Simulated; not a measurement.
# Cu: substituted relatives, part 2 of 2

What happens to the structure of Cu under Cu → Ni? Each swap replaces an element on all its sites; cell and atoms are relaxed again.

DFT r2SCAN, scalar-relativistic, plane waves, PAW. The steps go on from the part before.

### 5 The relaxation (Ni)

input.yaml reads:

```yaml
crystal:
  lattice:
    - [2.4579008144, 0.0, 0.0]
    - [-1.2289504072, 2.1286045453, 0.0]
    - [0.0, 0.0, 8.0623467145]
  atoms:
    - { symbol: Ni, position: [0.0, 0.0, 0.0], spin: 0.91 }
    - { symbol: Ni, position: [0.3333333333, 0.6666666667, 0.25], spin: 0.87 }
    - { symbol: Ni, position: [0.0, 0.0, 0.5], spin: 0.91 }
    - { symbol: Ni, position: [0.6666666667, 0.3333333333, 0.75], spin: 0.87 }
basis:
  ecutwfc: 500
kpoints:
  mp_grid: { grid: [18, 18, 6] }
hamiltonian:
  xc: r2scan
scf:
  occupations: { method: gaussian, width: 0.1 }
output:
  forces: true
  stress: true
  eigenvalues: true
  populations: true
magnetization:
  spin_polarized: true
relax:
  adjacent_minimum: "off"
  f_tol: 0.01
  max_steps: 60
  cell: { stress_tol: 0.1 }
```

On the command line:

```console
$ dft run input.yaml --threads 1 --pin off --max-ram 2560MiB --backend cpu --events-out ev --progress --plain --runs-dir out
```

Output:

```text
Warning: RAYON_NUM_THREADS=1 ignored (pool sized by the plan → 1); use --threads N
Engine: dft, x86_64-unknown-linux-gnu
Pseudopotentials: kind: paw
Pseudopotential: Ni, paw, valence charge 18, recommended cutoff 500 eV (meta_gga), Ni.paw
Functional definition: r2SCAN
  parameter k0 = 0.174
  parameter k1 = 0.065
  parameter a1 = 4.9479
  exchange = r2scan_x(k0 = k0, k1 = k1, a1 = a1)
  correlation = r2scan_c
Crystal: 4 atoms, lattice volume = 42.181 Å³
Basis set: ecut = 500 eV, 1091 PW (Γ), exchange–correlation on 72×72×240 points (64 copies of the dense FFT grid, shifted against one another)
Bands: 46, of which v1, the nominal top of the filled ones, is band 36 counted from 1 (35 counted from 0)
Symmetry: 24 space group operations
Space group: P63/mmc (ITA 194), of the structure as read, at distance tolerance 3.5e-5 Å
Magnetic group: BNS 194.263 (UNI 1493), of the structure as read, at distance tolerance 3.5e-5 Å
k-points: 148 of 1944
Non-local potential: Ni, projectors of the file, l = 0: 3, l = 1: 2, l = 2: 3, l = 3: 1
PAW form: soft (Blöchl's): semilocal exchange-correlation on the pseudo side does not see the compensation charge
PAW frozen core: Ni, regenerated for the run's functional (the file was generated under x = pbe(κ = 0.804, μ = 0.2195149727645171), c = pbe(β = 0.06672455060314922))
PAW one-centre angular grid: Ni, 590 points (default); XC on 160 Gauss nodes
Initial density: superposition of atomic densities (chi_scale 0.1, normalization cell)
Starting moments: Σ|m| = 3.56 μB on 4 of 4 sites
Initial wavefunctions: pseudopotential atomic-orbital guess
Functional: x = r2scan, c = r2scan; τ floored in thin density (d = 2e-4 eV/Å³)
iter 1 solved again at ethr=1.95e-3 eV; its pass at ethr=3.10e-3 eV (dr2=1.40e0 eV) is discarded
SCF iter   1: F=—  HF=-23377.703423 eV  |F-HF|=—  |Δ(HF+E_count)|=         —  Δρ=6.58e-2 (↑1.07e-2 ↓6.58e-2)  dr2=1.21e0  dr2_τ=2.04e-2  dr2_m=4.28e-1  M=3.587 μB ∫|m|=3.911 μB  β_m=1.00  ethr=1.95e-3  ⟨swp⟩=3.9  Hψ=73472  notcnv=0
Mixer restart at iter 1: flushing history
preconditioner: auto → Kerker (q_TF=auto, 2.983 Å⁻¹)  [metal: Δε(μ)=0.003 eV  Ē_g=10.283 eV  σ=0.100 eV  W_gap=0.02  n_scr=12 (ndim 8)  ℏωp=36.2 eV  f_vac=0.000  D(μ)=5.83/eV (n_scr^D=78)]
spin=Collinear: Kerker preconditioning applied to the charge; magnetization (m = ρ↑ − ρ↓) channel mixes plain (no charge-response kernel on spin).
SCF iter   2: F=—  HF=-23377.184940 eV  |F-HF|=—  |Δ(HF+E_count)|=   5.18e-1  Δρ=1.44e-2 (↑1.10e-2 ↓1.44e-2)  dr2=5.18e-2  dr2_τ=2.77e-3  dr2_m=4.46e-3  M=3.434 μB ∫|m|=3.950 μB  β_m=1.00  ethr=1.67e-3  ⟨swp⟩=4.9  Hψ=28950  notcnv=0  defer=43  κ⁻¹=1.0e0(r=1)
SCF iter   3: F=—  HF=-23378.019998 eV  |F-HF|=—  |Δ(HF+E_count)|=         —  Δρ=6.94e-2 (↑2.22e-2 ↓6.94e-2)  dr2=7.01e-1  dr2_τ=3.85e-3  dr2_m=7.09e-1  M=4.336 μB ∫|m|=4.968 μB  β_m=1.00  ethr=7.19e-5  ⟨swp⟩=2.1  Hψ=28467  notcnv=0  defer=910
Mixer restart at iter 3: flushing history
SCF iter   4: F=—  HF=-23381.662972 eV  |F-HF|=—  |Δ(HF+E_count)|=    3.64e0  Δρ=1.26e-1 (↑4.34e-2 ↓1.26e-1)  dr2=6.09e0  dr2_τ=1.08e-2  dr2_m=7.68e-1  M=3.149 μB ∫|m|=3.928 μB  β_m=1.00  ethr=6.94e-5  ⟨swp⟩=3.6  Hψ=35819  notcnv=0  defer=923
SCF iter   5: F=—  HF=-23380.424648 eV  |F-HF|=—  |Δ(HF+E_count)|=    1.24e0  Δρ=2.52e-2 (↑2.52e-2 ↓2.20e-2)  dr2=5.95e-1  dr2_τ=1.70e-2  dr2_m=2.74e-3  M=3.213 μB ∫|m|=4.003 μB  β_m=1.00  ethr=6.94e-5  ⟨swp⟩=4.0  Hψ=42467  notcnv=0  defer=977  κ⁻¹=1.0e0(r=1)
SCF iter   6: F=—  HF=-23380.893059 eV  |F-HF|=—  |Δ(HF+E_count)|=   4.68e-1  Δρ=1.71e-2 (↑9.81e-3 ↓1.71e-2)  dr2=2.19e-1  dr2_τ=4.42e-4  dr2_m=6.06e-3  M=3.153 μB ∫|m|=3.925 μB  β_m=1.00  ethr=6.94e-5  ⟨swp⟩=2.3  Hψ=27376  notcnv=0  defer=976  κ⁻¹=2.1e-2(r=2)
SCF iter   7: F=—  HF=-23381.040366 eV  |F-HF|=—  |Δ(HF+E_count)|=   1.47e-1  Δρ=9.43e-3 (↑4.95e-3 ↓9.43e-3)  dr2=6.42e-2  dr2_τ=1.21e-4  dr2_m=3.61e-3  M=3.073 μB ∫|m|=3.811 μB  β_m=1.00  ethr=6.94e-5  ⟨swp⟩=2.0  Hψ=23922  notcnv=0  defer=976  κ⁻¹=3.6e-4(r=3)
SCF iter   8: F=—  HF=-23381.079058 eV  |F-HF|=—  |Δ(HF+E_count)|=   3.87e-2  Δρ=4.02e-3 (↑4.02e-3 ↓3.89e-3)  dr2=7.32e-3  dr2_τ=5.03e-5  dr2_m=7.37e-5  M=2.929 μB ∫|m|=3.598 μB  β_m=1.00  ethr=6.94e-5  ⟨swp⟩=2.0  Hψ=26803  notcnv=0  defer=978  κ⁻¹=1.0e-4(r=4)
SCF iter   9: F=—  HF=-23381.096820 eV  |F-HF|=—  |Δ(HF+E_count)|=   1.78e-2  Δρ=5.86e-3 (↑2.31e-3 ↓5.86e-3)  dr2=1.41e-2  dr2_τ=2.58e-5  dr2_m=1.42e-3  M=2.918 μB ∫|m|=3.564 μB  β_m=1.00  ethr=1.02e-5  ⟨swp⟩=2.5  Hψ=28383  notcnv=0  defer=998  κ⁻¹=2.3e-5(r=5)
SCF iter  10: F=—  HF=-23381.105043 eV  |F-HF|=—  |Δ(HF+E_count)|=   8.22e-3  Δρ=1.84e-3 (↑9.97e-4 ↓1.84e-3)  dr2=1.79e-3  dr2_τ=3.89e-6  dr2_m=8.59e-5  M=2.965 μB ∫|m|=3.627 μB  β_m=1.00  ethr=1.02e-5  ⟨swp⟩=2.4  Hψ=22324  notcnv=0  defer=999  κ⁻¹=2.1e-5(r=6)
SCF iter  11: F=—  HF=-23381.098034 eV  |F-HF|=—  |Δ(HF+E_count)|=   7.01e-3  Δρ=2.45e-3 (↑7.97e-4 ↓2.45e-3)  dr2=2.20e-3  dr2_τ=2.75e-6  dr2_m=3.03e-4  M=3.001 μB ∫|m|=3.680 μB  β_m=1.00  ethr=2.48e-6  ⟨swp⟩=2.0  Hψ=23360  notcnv=0  defer=1000  κ⁻¹=1.3e-6(r=7)
SCF iter  12: F=—  HF=-23381.103803 eV  |F-HF|=—  |Δ(HF+E_count)|=   5.77e-3  Δρ=1.05e-3 (↑4.59e-4 ↓1.05e-3)  dr2=4.71e-4  dr2_τ=6.04e-7  dr2_m=3.74e-5  M=2.974 μB ∫|m|=3.645 μB  β_m=1.00  ethr=2.48e-6  ⟨swp⟩=2.1  Hψ=22357  notcnv=0  defer=998  κ⁻¹=9.4e-7(r=8)
SCF iter  13: F=—  HF=-23381.104508 eV  |F-HF|=—  |Δ(HF+E_count)|=   7.05e-4  Δρ=3.07e-4 (↑1.70e-4 ↓3.07e-4)  dr2=3.07e-5  dr2_τ=2.23e-7  dr2_m=2.41e-6  M=2.958 μB ∫|m|=3.622 μB  β_m=1.00  ethr=6.55e-7  ⟨swp⟩=2.0  Hψ=22764  notcnv=0  defer=998  κ⁻¹=4.9e-6(r=8)
SCF iter  14: F=—  HF=-23381.104494 eV  |F-HF|=—  |Δ(HF+E_count)|=   1.42e-5  Δρ=4.28e-4 (↑1.35e-4 ↓4.28e-4)  dr2=4.36e-5  dr2_τ=1.83e-7  dr2_m=1.47e-5  M=2.955 μB ∫|m|=3.617 μB  β_m=1.00  ethr=4.27e-8  ⟨swp⟩=2.1  Hψ=24093  notcnv=0  defer=998  κ⁻¹=2.2e-6(r=8)
SCF iter  15: F=—  HF=-23381.104649 eV  |F-HF|=—  |Δ(HF+E_count)|=   1.55e-4  Δρ=2.61e-4 (↑1.30e-4 ↓2.61e-4)  dr2=2.08e-5  dr2_τ=9.24e-8  dr2_m=2.15e-6  M=2.958 μB ∫|m|=3.622 μB  β_m=1.00  ethr=4.27e-8  ⟨swp⟩=2.1  Hψ=20915  notcnv=0  defer=998  κ⁻¹=2.0e-6(r=8)
SCF iter  16: F=—  HF=-23381.104681 eV  |F-HF|=—  |Δ(HF+E_count)|=   3.13e-5  Δρ=1.96e-4 (↑1.18e-4 ↓1.96e-4)  dr2=7.53e-6  dr2_τ=7.13e-8  dr2_m=6.53e-7  M=2.961 μB ∫|m|=3.627 μB  β_m=1.00  ethr=2.88e-8  ⟨swp⟩=2.0  Hψ=23381  notcnv=0  defer=998  κ⁻¹=4.4e-6(r=8)
SCF iter  17: F=—  HF=-23381.104742 eV  |F-HF|=—  |Δ(HF+E_count)|=   6.17e-5  Δρ=2.48e-4 (↑9.01e-5 ↓2.48e-4)  dr2=1.01e-5  dr2_τ=6.69e-8  dr2_m=4.32e-6  M=2.958 μB ∫|m|=3.624 μB  β_m=1.00  ethr=1.05e-8  ⟨swp⟩=2.0  Hψ=24549  notcnv=0  defer=998  κ⁻¹=1.2e-5(r=8)
SCF iter  18: F=—  HF=-23381.104749 eV  |F-HF|=—  |Δ(HF+E_count)|=   6.99e-6  Δρ=1.55e-4 (↑8.04e-5 ↓1.55e-4)  dr2=2.90e-6  dr2_τ=4.05e-8  dr2_m=6.00e-7  M=2.955 μB ∫|m|=3.620 μB  β_m=1.00  ethr=1.05e-8  ⟨swp⟩=2.0  Hψ=24533  notcnv=0  defer=998  κ⁻¹=3.3e-6(r=8)
SCF iter  19: F=—  HF=-23381.104829 eV  |F-HF|=—  |Δ(HF+E_count)|=   7.99e-5  Δρ=1.24e-4 (↑7.34e-5 ↓1.24e-4)  dr2=2.19e-6  dr2_τ=3.44e-8  dr2_m=2.99e-7  M=2.957 μB ∫|m|=3.622 μB  β_m=1.00  ethr=4.03e-9  ⟨swp⟩=2.8  Hψ=27056  notcnv=0  defer=998  κ⁻¹=8.6e-6(r=8)
SCF iter  20: F=—  HF=-23381.104813 eV  |F-HF|=—  |Δ(HF+E_count)|=   1.58e-5  Δρ=1.91e-4 (↑5.70e-5 ↓1.91e-4)  dr2=7.86e-6  dr2_τ=3.25e-8  dr2_m=3.52e-6  M=2.958 μB ∫|m|=3.625 μB  β_m=1.00  ethr=3.04e-9  ⟨swp⟩=3.4  Hψ=35033  notcnv=0  defer=998  κ⁻¹=4.7e-5(r=8)
SCF iter  21: F=—  HF=-23381.104856 eV  |F-HF|=—  |Δ(HF+E_count)|=   4.21e-5  Δρ=1.10e-4 (↑5.67e-5 ↓1.10e-4)  dr2=2.19e-6  dr2_τ=2.13e-8  dr2_m=1.37e-6  M=2.957 μB ∫|m|=3.623 μB  β_m=1.00  ethr=3.04e-9  ⟨swp⟩=2.0  Hψ=24629  notcnv=0  defer=998  κ⁻¹=3.4e-4(r=8)
SCF iter  22: F=—  HF=-23381.104869 eV  |F-HF|=—  |Δ(HF+E_count)|=   1.37e-5  Δρ=9.88e-5 (↑5.33e-5 ↓9.88e-5)  dr2=1.85e-6  dr2_τ=1.92e-8  dr2_m=1.02e-6  M=2.956 μB ∫|m|=3.623 μB  β_m=1.00  ethr=3.04e-9  ⟨swp⟩=2.5  Hψ=19757  notcnv=0  defer=998  κ⁻¹=2.1e-4(r=8)
SCF iter  23: F=—  HF=-23381.104919 eV  |F-HF|=—  |Δ(HF+E_count)|=   5.02e-5  Δρ=6.90e-5 (↑4.17e-5 ↓6.90e-5)  dr2=9.61e-7  dr2_τ=1.12e-8  dr2_m=4.53e-7  M=2.954 μB ∫|m|=3.620 μB  β_m=1.00  ethr=2.57e-9  ⟨swp⟩=2.1  Hψ=24556  notcnv=0  defer=998  κ⁻¹=1.4e-4(r=8)
SCF iter  24: F=—  HF=-23381.104957 eV  |F-HF|=—  |Δ(HF+E_count)|=   3.73e-5  Δρ=4.13e-5 (↑1.22e-5 ↓4.13e-5)  dr2=4.90e-7  dr2_τ=2.22e-9  dr2_m=1.72e-7  M=2.949 μB ∫|m|=3.614 μB  β_m=1.00  ethr=1.34e-9  ⟨swp⟩=3.4  Hψ=33189  notcnv=0  defer=998  κ⁻¹=7.4e-5(r=8)
SCF iter  25: F=—  HF=-23381.104957 eV  |F-HF|=—  |Δ(HF+E_count)|=   5.25e-8  Δρ=1.73e-5 (↑9.05e-6 ↓1.73e-5)  dr2=8.71e-8  dr2_τ=6.90e-10  dr2_m=2.71e-8  M=2.949 μB ∫|m|=3.614 μB  β_m=1.00  ethr=6.81e-10  ⟨swp⟩=2.1  Hψ=19910  notcnv=0  defer=998  κ⁻¹=1.2e-4(r=8)
SCF iter  26: F=—  HF=-23381.104958 eV  |F-HF|=—  |Δ(HF+E_count)|=   1.09e-6  Δρ=2.19e-5 (↑4.85e-6 ↓2.19e-5)  dr2=1.30e-7  dr2_τ=5.93e-10  dr2_m=6.13e-8  M=2.949 μB ∫|m|=3.614 μB  β_m=1.00  ethr=1.21e-10  ⟨swp⟩=3.1  Hψ=30378  notcnv=0  defer=998  κ⁻¹=7.4e-5(r=8)
SCF iter  27: F=—  HF=-23381.104958 eV  |F-HF|=—  |Δ(HF+E_count)|=   4.73e-8  Δρ=4.47e-6 (↑2.90e-6 ↓4.47e-6)  dr2=6.15e-9  dr2_τ=3.83e-11  dr2_m=2.88e-9  M=2.949 μB ∫|m|=3.614 μB  β_m=1.00  ethr=1.21e-10  ⟨swp⟩=2.2  Hψ=20059  notcnv=0  defer=998  κ⁻¹=1.8e-5(r=8)
SCF iter  28: F=—  HF=-23381.104958 eV  |F-HF|=—  |Δ(HF+E_count)|=   2.24e-8  Δρ=3.40e-6 (↑1.33e-6 ↓3.40e-6)  dr2=2.79e-9  dr2_τ=1.44e-11  dr2_m=1.08e-9  M=2.949 μB ∫|m|=3.614 μB  β_m=1.00  ethr=8.54e-12  ⟨swp⟩=2.0  Hψ=23888  notcnv=0  defer=998  κ⁻¹=5.4e-5(r=8)
SCF iter  29: F=-23381.104958 eV  HF=-23381.104958 eV  |F-HF|=2.07e-8  |Δ(HF+E_count)|=   4.63e-8  Δρ=6.60e-6 (↑1.52e-6 ↓6.60e-6)  dr2=2.54e-8  dr2_τ=3.93e-11  dr2_m=2.55e-9  M=2.949 μB ∫|m|=3.614 μB  ethr=3.87e-12  ⟨swp⟩=8.7  Hψ=72096  notcnv=0
SCF 1 converged in 29 iterations: F = -23381.104958 eV  dr2 = 2.54e-8
relax step   1: F+E_penalty+E_count = -23381.10495780 eV  Δ(F+E_penalty+E_count) = +0.000e0 eV  max|allowed force component| = 5.551e-17 eV/Å  Δτ_max = 0.0000 Å  P = +0.142 GPa  Ω = 42.181 Å³  (29 SCF iters, dr2 threshold 1.00e-7 eV, accepted)
[... 21 lines left out ...]
relax step   2: F+E_penalty+E_count = -23381.10495152 eV  Δ(F+E_penalty+E_count) = +6.282e-6 eV  max|allowed force component| = 8.095e-18 eV/Å  Δτ_max = 0.0000 Å  P = +0.076 GPa  Ω = 42.195 Å³  energy of the carried Pulay correction = -1.543e-5 eV  (12 SCF iters, dr2 threshold 5.13e-8 eV, accepted)
[... 21 lines left out ...]
relax step   3: F+E_penalty+E_count = -23381.10496473 eV  Δ(F+E_penalty+E_count) = -1.321e-5 eV  max|allowed force component| = 1.850e-17 eV/Å  Δτ_max = 0.0000 Å  P = +0.080 GPa  Ω = 42.195 Å³  stress off target by 8.01e-2 GPa  SCF on the basis re-selected at this cell (its energy is not comparable with the rows above)  (18 SCF iters)
basis re-selected at this cell: Δ(F+E_penalty+E_count) = -1.321e-5 eV, ΔP = +0.004 GPa vs the last step (what re-selecting the basis moved, of the pressure what is left beyond the Pulay correction that the steps carried, after the strain that the cell walked since its last selection, with what the two solves' SCF thresholds leave and, on support functions, any second-order correction that the steps lacked; it is no measure of the basis error at this ecutwfc). This SCF's stress stands 8.01e-2 GPa from its target on what of the cell is left free (relax.cell.stress_tol is 1.00e-1 GPa) and its largest allowed force component is 1.85e-17 eV/Å (relax.f_tol is 1.00e-2 eV/Å): within both
SCF converged after 18 iterations
Stability not checked: this state was not tested for a lower state beside it, because the mixer in use, unlike msr1, does not test its closes by its own steps (another_mixer; see scf.mixing.algorithm and scf.lower_state_search)
Magnetization: 2.9491 μB (37.4745 up, 34.5255 down)
Absolute magnetization: 3.6185 μB (∫|ρ↑−ρ↓|, with the PAW one-centre terms)
Spin contamination: 0.0898 ħ² per cell (⟨S²⟩ above its minimum at these occupations)
Per-site moments (μB) at R_I (Å): [(0.8195713214121622, 1.0139926151301557), (0.7891765026369262, 1.0139926151301557), (0.8195713214121617, 1.0139926151301557), (0.7891765026369262, 1.0139926151301557)]
Free energy (F): -23381.104965 eV
Harris-Foulkes:  -23381.104965 eV  (|F-HF|=1.46e-11)
Internal energy: -23381.079306 eV  (E = F + TS)
E sigma→0 (E₀):  -23381.092135 eV
Entropy (-TS):   -0.025659 eV (-6.415 meV/atom)
Fermi energy:    18.813384 eV
--- Per-component energies (eV) ---
  E_band       = -1195.351783
  E_kinetic    = 1128.794053
  E_local      = -13568.240015  (includes V_loc(G=0)·N_el)
  E_nonlocal   = 2560.780982
  E_hartree    = 5678.663772
  E_xc         = -315.720011
  E_vxc        = -468.758379  (∫ρ·V_xc dr)
  E_paw        = -6575.886098  (= ΣΔE_a)
  E_vpaw       = -2240.021748  (= ΣTr[D̂ρ^β])
  E_aug_tail   = 0.000953  (compensation charges beyond the density's cutoff)
  E_vtau       = 34.764999  (kinetic-family band-sum trace: ∫τ·v_τ [+ j·A + Jᵃ·Aᵃ] dr)
  E_ewald      = -12288.272668
  E_core_change = -1.200274  (= ΣΔE_core)
  E_smearing   = -0.025659  (= −TS)
  E_closure    = 0.000000  (closes the sum)
  Σ components = -23381.104965   (vs F -23381.104965, Δ=0.00e0)
--- Forces (eV/Å), atoms counted from 1 ---
  atom   1  Ni    -0.00000000     0.00000000     0.00000000
  atom   2  Ni    -0.00000000     0.00000000    -0.00000000
  atom   3  Ni    -0.00000000     0.00000000     0.00000000
  atom   4  Ni    -0.00000000    -0.00000000     0.00000000
  max |Σ_I F_I| component: 9.25e-18 eV/Å
--- Stress (GPa, compression-positive) ---
        0.080132       0.000000      -0.000000
       -0.000000       0.080132       0.000000
       -0.000000       0.000000       0.079537
  P = ⅓ Tr σ = 0.0799 GPa (0.799 kbar)
--- Band table (eV; the first three rows and the last of 296) ---
  k-point 0 ↑: bands = ["-89.0212", "-89.0171", "-88.9333", "-88.9291", "-47.9736", "-47.8534", "-47.8505", "-47.8477", "-47.8477", "-47.8453", "-47.8453", "-47.7289", "-47.7220", "-47.7220", "-47.7196", "-47.7196", "9.0704", "11.4044", "11.4167", "13.3283", "15.4182", "15.5948", "15.7295", "15.7295", "15.8096", "15.8644", "15.8644", "15.9639", "15.9639", "16.0873", "16.0873", "16.8719", "16.8719", "17.2257", "17.2257", "17.3012", "17.3012", "17.6942", "17.6942", "18.2098", "24.5919", "33.7363", "33.7582", "42.0306", "42.6979", "43.5658"]
[... 3 lines left out ...]
--- Relaxed structure (2 steps of the walk, 2 accepted, 1 SCFs on fresh bases) ---
  F+E_penalty+E_count = -23381.10496473 eV   max|allowed force component| = 1.850e-17 eV/Å   (the final SCF, on the basis selected at the relaxed cell)
  cell:  # Å, volume = 42.1948 Å³
    - [2.458163915467044, 0.0, 0.0]
    - [-1.229081957733522, 2.1288323974606835, 0.0]
    - [0.0, 0.0, 8.063183346127998]
  atoms:
    - { symbol: Ni, position: [-1.3388007181841945e-35, 2.3562115258271697e-37, 0.0] }
    - { symbol: Ni, position: [0.3333333333333333, 0.6666666666666666, 0.25000000000000006] }
    - { symbol: Ni, position: [-1.2807412719202252e-35, -2.3562115258271697e-37, 0.5000000000000001] }
    - { symbol: Ni, position: [0.6666666666666666, 0.3333333333333333, 0.7500000000000001] }
--- Löwdin populations: 4 sites ---
  site symbol       q [e]    m [muB]
     0     Ni     17.7708     0.8029
     1     Ni     17.7855     0.7726
     2     Ni     17.7708     0.8029
     3     Ni     17.7855     0.7726
  spilling = 0.012324 (of n_electrons = 72.000000)
```

Wall time 12 min (1 thread of Intel Xeon at 2.50GHz (Skylake/Cascade Lake), shared host); peak memory 0.89 GiB.

Step by step:

```
step  energy from step 1 (eV/cell)  largest force component (eV/Å)  pressure (GPa)  volume (Å³)
   1                        0.0000                          0.0000            0.14        42.18
   2                        0.0000                          0.0000            0.08        42.19
   3                        0.0000                          0.0000            0.08        42.19
```

Step 1 is the start. Step 3 repeats the geometry before it on a plane-wave basis chosen anew for that cell, so its energy need not be comparable with the rows above.

|  | before | after | change |
| --- | --- | --- | --- |
| a (Å) | 2.458 | 2.458 | 0.0 % |
| b (Å) | 2.458 | 2.458 | 0.0 % |
| c (Å) | 8.062 | 8.063 | 0.0 % |
| volume (Å³/atom) | 10.55 | 10.55 | 0.0 % |
| shortest distance (Å) | 2.458 | 2.458 | 0.0 % |
| space group (0.01 Å) | P6_3/mmc | P6_3/mmc | same |

Forces and stress were held to the start's 24 operations: a distortion of lower symmetry was not tested.

Per atom:

| atom | moment in the atom's sphere (μB) | Löwdin electrons |
| --- | --- | --- |
| Ni1 | 0.82 | 17.77 |
| Ni2 | 0.79 | 17.79 |
| Ni3 | 0.82 | 17.77 |
| Ni4 | 0.79 | 17.79 |

The Löwdin counts miss 0.89 of the 72 electrons, which the atomic orbitals do not span, so they are no charges.

### 6 Comparison

Lengths are those of the vectors of the cell that was run:

| swap | formula | volume (Å³/atom) | a (Å) | b (Å) | c (Å) | gap (eV) | space group | moment (μB/cell) |
| --- | --- | --- | --- | --- | --- | --- | --- | --- |
| none | Cu | 11.45 | 2.529 | 2.529 | 8.264 | metal | P6_3/mmc (194) | 0.00 |
| Cu → Sn | Sn | 27.16 | 3.400 | 3.400 | 10.855 | metal | P6_3/mmc (194) | 0.00 |
| Cu → Mn | Mn | 15.42 | 2.803 | 2.803 | 9.062 | metal | P6_3/mmc (194) | 15.20 |
| Cu → Ni | Ni | 10.55 | 2.458 | 2.458 | 8.063 | metal | P6_3/mmc (194) | 2.95 |

Lengths are those of the computed cell. Rows of earlier swaps come from the sessions before.

### 7 Results

This closing draws on all 2 parts.

| quantity | value |
| --- | --- |
| Cu → Ni (Ni) | 10.55 Å³/atom, gap none (metal) |

What this shows: Per atom and against the relaxed parent, Sn is the largest of the new crystals (+137.3 %) and Ni the smallest (-7.8 %). Some of these crystals carry a moment and others none. All of them are metals at this level. Other magnetic orders or occupations could lie lower; they were not searched in full. 
